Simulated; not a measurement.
# AlB₂H₄NO: a short trajectory

Aim: follow AlB₂H₄NO for 50 steps with a Langevin thermostat (700 K) and see how far bonds stretch and how energy moves between motion and potential.

The runs use an electronic-structure code, Gaussian basis; BLYP/6-31G* with D3(BJ) with three-body dispersion.

### 1 The relaxed structure

The structure was relaxed beforehand with PBE0-D4 in a triple-zeta def2 set.

SMILES `N[B]1[AlH][B]1O`, 9 atoms, charge 0, spin multiplicity 1.

Atoms are counted from 1 here; the program's logs count them from 0.

Bond lengths: N1–B2 1.374 Å, N1–H6 1.009 Å, N1–H7 1.009 Å, B2–Al3 2.026 Å, B2–B4 1.890 Å, Al3–B4 2.021 Å, Al3–H8 1.596 Å, B4–O5 1.334 Å, O5–H9 0.963 Å. Angles: B2–N1–H6 123.5°, B2–N1–H7 122.9°, H6–N1–H7 113.6°, N1–B2–Al3 166.3°, N1–B2–B4 123.0°, Al3–B2–B4 62.0°, B2–Al3–B4 55.7°, B2–Al3–H8 121.6°, B4–Al3–H8 123.0°, B2–B4–Al3 62.3°, B2–B4–O5 120.7°, Al3–B4–O5 166.8°, B4–O5–H9 113.9°.

### 2 Dynamics

in.yaml

```yaml
crystal:
  periodic: [false, false, false]
  atoms:
    - {symbol: N, position_ang: [1.035952, 0.533943, -1.351299]}
    - {symbol: B, position_ang: [0.334599, -0.390236, -0.615379]}
    - {symbol: Al, position_ang: [-1.019887, -1.711221, 0.109724]}
    - {symbol: B, position_ang: [-0.529831, 0.029920, 1.012144]}
    - {symbol: O, position_ang: [-0.482779, 1.267166, 1.508135]}
    - {symbol: H, position_ang: [1.639228, 1.230205, -0.940659]}
    - {symbol: H, position_ang: [0.985001, 0.585752, -2.357225]}
    - {symbol: H, position_ang: [-0.577907, -3.137020, 0.674358]}
    - {symbol: H, position_ang: [-1.295976, 1.545192, 1.943101]}
basis:
  gaussian: {orbitals: "6-31G*"}
hamiltonian: {xc: {name: BLYP}, dispersion: d3bjatm}
md: {timestep: 0.5 fs, n_steps: 50, ensemble: nvt_langevin, temperature: 700, initial_velocities: maxwell_boltzmann, friction: 0.01, seed: 841}
```

Run with:

```sh
$ dft run in.yaml --threads 2 --pin off --events-out ev --progress --plain --max-ram 4352MiB
```

Log:

```text
Functional definition: BLYP
  name "BLYP"
  cite "Becke, Phys. Rev. A 38, 3098 (1988) doi:10.1103/PhysRevA.38.3098"
  cite "Lee, Yang & Parr, Phys. Rev. B 37, 785 (1988) doi:10.1103/PhysRevB.37.785"
  parameter beta = 0.0042
  parameter a = 0.04918
  parameter b = 0.132
  parameter c = 0.2533
  parameter d = 0.349
  exchange = b88_x(beta = beta)
  correlation = lyp_c(a = a, b = b, c = c, d = d)
977 factors; their error is unknown
mean field evaluation 1: about -11536.2635 eV, gradient 7.6e1 eV
mean field evaluation 2: about -11477.2597 eV, gradient 1.6e2 eV
mean field evaluation 4: about -11547.2557 eV, gradient 1.7e1 eV
mean field evaluation 8: about -11548.6353 eV, gradient 3.4e-1 eV
mean field evaluation 16: about -11548.5835 eV, gradient 6.7e-4 eV
mean field -11548.58346954 eV, -424.4026145946 hartree, gradient 7.2e-5 eV, S^2 0.000000; 0 other end points of the search recorded, 0 dependent functions left out
the calculation of the forces begins
reference -11548.58380183 eV, -424.4026268060 hartree; 21, 21 occupied and 66, 66 virtual orbitals, 977 factors
md step     0: t =     0.00 fs  T =   622.2 K  F+E_penalty+E_count = -11548.93685479 eV  E_kin = 0.723856 eV  (31 SCF iters)
these checks for a lower state are left out or cut short: starts, cluster_reference, orbital_swaps, neighbouring_geometries, increment
977 factors; their error is unknown
mean field -11548.58197496 eV, -424.4025596698 hartree, gradient 1.3e-5 eV, S^2 0.000000; 0 other end points of the search recorded, 0 dependent functions left out
the calculation of the forces begins
reference -11548.58230602 eV, -424.4025718358 hartree; 21, 21 occupied and 66, 66 virtual orbitals, 977 factors
md step     1: t =     0.50 fs  T =   635.2 K  F+E_penalty+E_count = -11548.93469884 eV  E_kin = 0.738977 eV  (34 SCF iters, 3 dispersion substeps)
these checks for a lower state are left out or cut short: starts, cluster_reference, orbital_swaps, neighbouring_geometries, increment
977 factors; their error is unknown
mean field evaluation 32: about -11548.5240 eV, gradient 1.0e-3 eV
mean field -11548.52397509 eV, -424.4004282138 hartree, gradient 1.4e-5 eV, S^2 0.000000; 0 other end points of the search recorded, 0 dependent functions left out
the calculation of the forces begins
reference -11548.52430467 eV, -424.4004403258 hartree; 21, 21 occupied and 66, 66 virtual orbitals, 977 factors
md step     2: t =     1.00 fs  T =   577.5 K  F+E_penalty+E_count = -11548.87606132 eV  E_kin = 0.671792 eV  (34 SCF iters, 3 dispersion substeps)
[... from here on, the SCF cycles and remarks between the steps are left out ...]
md step     3: t =     1.50 fs  T =   495.4 K  F+E_penalty+E_count = -11548.78473949 eV  E_kin = 0.576354 eV  (34 SCF iters, 3 dispersion substeps)
md step     4: t =     2.00 fs  T =   414.1 K  F+E_penalty+E_count = -11548.68645444 eV  E_kin = 0.481712 eV  (32 SCF iters, 3 dispersion substeps)
md step     5: t =     2.50 fs  T =   373.1 K  F+E_penalty+E_count = -11548.60392033 eV  E_kin = 0.433987 eV  (33 SCF iters, 3 dispersion substeps)
md step     6: t =     3.00 fs  T =   345.2 K  F+E_penalty+E_count = -11548.54746626 eV  E_kin = 0.401620 eV  (33 SCF iters, 3 dispersion substeps)
md step     7: t =     3.50 fs  T =   340.5 K  F+E_penalty+E_count = -11548.52670220 eV  E_kin = 0.396081 eV  (33 SCF iters, 3 dispersion substeps)
md step     8: t =     4.00 fs  T =   374.7 K  F+E_penalty+E_count = -11548.55081968 eV  E_kin = 0.435860 eV  (33 SCF iters, 3 dispersion substeps)
md step     9: t =     4.50 fs  T =   417.0 K  F+E_penalty+E_count = -11548.61210076 eV  E_kin = 0.485069 eV  (33 SCF iters, 3 dispersion substeps)
md step    10: t =     5.00 fs  T =   516.8 K  F+E_penalty+E_count = -11548.69404866 eV  E_kin = 0.601271 eV  (32 SCF iters, 3 dispersion substeps)
md step    11: t =     5.50 fs  T =   587.9 K  F+E_penalty+E_count = -11548.76639397 eV  E_kin = 0.683958 eV  (32 SCF iters, 3 dispersion substeps)
md step    12: t =     6.00 fs  T =   614.2 K  F+E_penalty+E_count = -11548.79602793 eV  E_kin = 0.714511 eV  (32 SCF iters, 3 dispersion substeps)
md step    13: t =     6.50 fs  T =   564.0 K  F+E_penalty+E_count = -11548.76139200 eV  E_kin = 0.656081 eV  (32 SCF iters, 3 dispersion substeps)
md step    14: t =     7.00 fs  T =   486.0 K  F+E_penalty+E_count = -11548.67333281 eV  E_kin = 0.565341 eV  (33 SCF iters, 3 dispersion substeps)
md step    15: t =     7.50 fs  T =   411.4 K  F+E_penalty+E_count = -11548.57579012 eV  E_kin = 0.478653 eV  (32 SCF iters, 3 dispersion substeps)
md step    16: t =     8.00 fs  T =   385.8 K  F+E_penalty+E_count = -11548.52560256 eV  E_kin = 0.448841 eV  (33 SCF iters, 3 dispersion substeps)
md step    17: t =     8.50 fs  T =   425.5 K  F+E_penalty+E_count = -11548.55288132 eV  E_kin = 0.495028 eV  (33 SCF iters, 3 dispersion substeps)
md step    18: t =     9.00 fs  T =   480.4 K  F+E_penalty+E_count = -11548.63336786 eV  E_kin = 0.558839 eV  (32 SCF iters, 3 dispersion substeps)
md step    19: t =     9.50 fs  T =   536.0 K  F+E_penalty+E_count = -11548.71102381 eV  E_kin = 0.623601 eV  (33 SCF iters, 3 dispersion substeps)
md step    20: t =    10.00 fs  T =   626.8 K  F+E_penalty+E_count = -11548.73927863 eV  E_kin = 0.729190 eV  (33 SCF iters, 3 dispersion substeps)
md step    21: t =    10.50 fs  T =   626.8 K  F+E_penalty+E_count = -11548.70124304 eV  E_kin = 0.729160 eV  (33 SCF iters, 3 dispersion substeps)
md step    22: t =    11.00 fs  T =   534.5 K  F+E_penalty+E_count = -11548.61133789 eV  E_kin = 0.621822 eV  (33 SCF iters, 3 dispersion substeps)
md step    23: t =    11.50 fs  T =   422.9 K  F+E_penalty+E_count = -11548.50279270 eV  E_kin = 0.492016 eV  (33 SCF iters, 3 dispersion substeps)
md step    24: t =    12.00 fs  T =   339.0 K  F+E_penalty+E_count = -11548.40113077 eV  E_kin = 0.394324 eV  (33 SCF iters, 3 dispersion substeps)
md step    25: t =    12.50 fs  T =   274.7 K  F+E_penalty+E_count = -11548.32644551 eV  E_kin = 0.319527 eV  (33 SCF iters, 3 dispersion substeps)
md step    26: t =    13.00 fs  T =   227.5 K  F+E_penalty+E_count = -11548.29740792 eV  E_kin = 0.264717 eV  (33 SCF iters, 3 dispersion substeps)
md step    27: t =    13.50 fs  T =   248.9 K  F+E_penalty+E_count = -11548.31299048 eV  E_kin = 0.289590 eV  (33 SCF iters, 3 dispersion substeps)
md step    28: t =    14.00 fs  T =   278.0 K  F+E_penalty+E_count = -11548.36580535 eV  E_kin = 0.323419 eV  (33 SCF iters, 3 dispersion substeps)
md step    29: t =    14.50 fs  T =   348.3 K  F+E_penalty+E_count = -11548.44265949 eV  E_kin = 0.405155 eV  (33 SCF iters, 3 dispersion substeps)
md step    30: t =    15.00 fs  T =   409.5 K  F+E_penalty+E_count = -11548.51902537 eV  E_kin = 0.476373 eV  (33 SCF iters, 3 dispersion substeps)
md step    31: t =    15.50 fs  T =   443.9 K  F+E_penalty+E_count = -11548.56837071 eV  E_kin = 0.516429 eV  (33 SCF iters, 3 dispersion substeps)
md step    32: t =    16.00 fs  T =   409.2 K  F+E_penalty+E_count = -11548.57192893 eV  E_kin = 0.476045 eV  (33 SCF iters, 3 dispersion substeps)
md step    33: t =    16.50 fs  T =   362.8 K  F+E_penalty+E_count = -11548.52693394 eV  E_kin = 0.422093 eV  (33 SCF iters, 3 dispersion substeps)
md step    34: t =    17.00 fs  T =   291.6 K  F+E_penalty+E_count = -11548.45072658 eV  E_kin = 0.339287 eV  (33 SCF iters, 3 dispersion substeps)
md step    35: t =    17.50 fs  T =   251.8 K  F+E_penalty+E_count = -11548.37803966 eV  E_kin = 0.292981 eV  (33 SCF iters, 3 dispersion substeps)
md step    36: t =    18.00 fs  T =   210.8 K  F+E_penalty+E_count = -11548.34808972 eV  E_kin = 0.245203 eV  (33 SCF iters, 3 dispersion substeps)
md step    37: t =    18.50 fs  T =   222.3 K  F+E_penalty+E_count = -11548.37611921 eV  E_kin = 0.258628 eV  (34 SCF iters, 3 dispersion substeps)
md step    38: t =    19.00 fs  T =   304.6 K  F+E_penalty+E_count = -11548.44678298 eV  E_kin = 0.354328 eV  (49 SCF iters, 3 dispersion substeps)
md step    39: t =    19.50 fs  T =   357.9 K  F+E_penalty+E_count = -11548.52298328 eV  E_kin = 0.416343 eV  (33 SCF iters, 3 dispersion substeps)
md step    40: t =    20.00 fs  T =   413.7 K  F+E_penalty+E_count = -11548.56600732 eV  E_kin = 0.481255 eV  (33 SCF iters, 3 dispersion substeps)
md step    41: t =    20.50 fs  T =   438.7 K  F+E_penalty+E_count = -11548.55461351 eV  E_kin = 0.510307 eV  (33 SCF iters, 3 dispersion substeps)
md step    42: t =    21.00 fs  T =   371.9 K  F+E_penalty+E_count = -11548.49243544 eV  E_kin = 0.432685 eV  (33 SCF iters, 3 dispersion substeps)
md step    43: t =    21.50 fs  T =   303.9 K  F+E_penalty+E_count = -11548.40738464 eV  E_kin = 0.353532 eV  (33 SCF iters, 3 dispersion substeps)
md step    44: t =    22.00 fs  T =   227.2 K  F+E_penalty+E_count = -11548.32850401 eV  E_kin = 0.264311 eV  (32 SCF iters, 3 dispersion substeps)
md step    45: t =    22.50 fs  T =   188.1 K  F+E_penalty+E_count = -11548.28099141 eV  E_kin = 0.218855 eV  (33 SCF iters, 3 dispersion substeps)
md step    46: t =    23.00 fs  T =   200.5 K  F+E_penalty+E_count = -11548.27717862 eV  E_kin = 0.233276 eV  (33 SCF iters, 3 dispersion substeps)
md step    47: t =    23.50 fs  T =   214.1 K  F+E_penalty+E_count = -11548.31521724 eV  E_kin = 0.249041 eV  (33 SCF iters, 3 dispersion substeps)
md step    48: t =    24.00 fs  T =   293.6 K  F+E_penalty+E_count = -11548.38775722 eV  E_kin = 0.341611 eV  (34 SCF iters, 3 dispersion substeps)
md step    49: t =    24.50 fs  T =   375.5 K  F+E_penalty+E_count = -11548.48250297 eV  E_kin = 0.436860 eV  (34 SCF iters, 3 dispersion substeps)
these checks for a lower state are left out or cut short: starts, cluster_reference, orbital_swaps, neighbouring_geometries, increment
977 factors; their error is unknown
mean field evaluation 416: about -11548.2346 eV, gradient 1.0e-4 eV
mean field -11548.23462358 eV, -424.3897947419 hartree, gradient 1.6e-5 eV, S^2 0.000000; 0 other end points of the search recorded, 0 dependent functions left out
the calculation of the forces begins
reference -11548.23495383 eV, -424.3898068783 hartree; 21, 21 occupied and 66, 66 virtual orbitals, 977 factors
977 factors; their error is unknown
mean field -11548.23462358 eV, -424.3897947419 hartree, gradient 1.7e-5 eV, S^2 0.000000; 1 other end points of the search recorded, 0 dependent functions left out
the calculation of the forces begins
reference -11548.23495383 eV, -424.3898068783 hartree; 21, 21 occupied and 66, 66 virtual orbitals, 977 factors
md step    50: t =    25.00 fs  T =   455.9 K  F+E_penalty+E_count = -11548.58100068 eV  E_kin = 0.530404 eV  (32 SCF iters, 3 dispersion substeps)
Total energy: -11548.58133093 eV, -424.4025360020 hartree
Atom 0 at     1.037799     0.584516    -1.336840 Å, force     0.498365     0.173400    -2.111676 eV/Å
Atom 1 at     0.320281    -0.303993    -0.559240 Å, force     0.014472    -0.240327     0.103229 eV/Å
Atom 2 at    -0.907583    -1.824384     0.125924 Å, force    -0.419371     1.411436     0.498931 eV/Å
Atom 3 at    -0.407637    -0.003528     1.141668 Å, force    -0.105411     0.294510    -0.707810 eV/Å
Atom 4 at    -0.541961     1.360419     1.403062 Å, force     0.009282    -1.379990     0.502618 eV/Å
Atom 5 at     1.908793     1.005556    -0.952660 Å, force    -0.688339     0.053963    -0.471792 eV/Å
Atom 6 at     0.939191     0.648388    -2.428665 Å, force     0.364956    -0.068247     2.397657 eV/Å
Atom 7 at    -0.557197    -3.296813     0.517448 Å, force     0.349177    -0.540576     0.075048 eV/Å
Atom 8 at    -1.231500     1.412013     2.109388 Å, force    -0.023131     0.295831    -0.286206 eV/Å
Dipole moment:     0.283979     0.476339    -0.236824 e Å
```

It took 65 s on 2 threads of Intel Xeon Platinum 8488C, shared host.

### 3 Frames and traces

One row in 4; energies are counted from the first frame:

```tsv
time (fs)	T (K)	potential (meV)	Al3–H8 (Å)
0.0	622	0.0	1.596
2.0	414	250.4	1.527
4.0	375	386.0	1.495
6.0	614	140.8	1.523
8.0	386	411.3	1.595
10.0	627	197.6	1.662
12.0	339	535.7	1.710
14.0	278	571.1	1.729
16.0	409	364.9	1.700
18.0	211	588.8	1.645
20.0	414	370.8	1.570
22.0	227	608.4	1.518
24.0	294	549.1	1.538
```

Positions (Å) and forces (eV/Å) at 25.0 fs:

```xyz
9

N     1.038    0.585   -1.337    0.498    0.173   -2.112
B     0.320   -0.304   -0.559    0.014   -0.240    0.103
Al   -0.908   -1.824    0.126   -0.419    1.411    0.499
B    -0.408   -0.004    1.142   -0.105    0.295   -0.708
O    -0.542    1.360    1.403    0.009   -1.380    0.503
H     1.909    1.006   -0.953   -0.688    0.054   -0.472
H     0.939    0.648   -2.429    0.365   -0.068    2.398
H    -0.557   -3.297    0.517    0.349   -0.541    0.075
H    -1.232    1.412    2.109   -0.023    0.296   -0.286
```

### 4 Outcome

```
                         quantity                          value
                           length             50 steps of 0.5 fs
temperature, first and last frame                     622, 456 K
         temperature, second half  mean 313 K, from 188 to 456 K
           swing of the potential                        660 meV
                  range of Al3–H8               1.495 to 1.729 Å
```

In words: From 622 K at the start the temperature swings between 188 and 635 K: with 9 atoms it has no steady value yet; starting near a minimum, about half of the kinetic energy flows into the potential. The first value differs from the one set because the log counts other degrees of freedom than the draw of velocities did. Al3–H8 swings most, by 0.23 Å; no bond breaks. A run of 25 fs gives no averages.
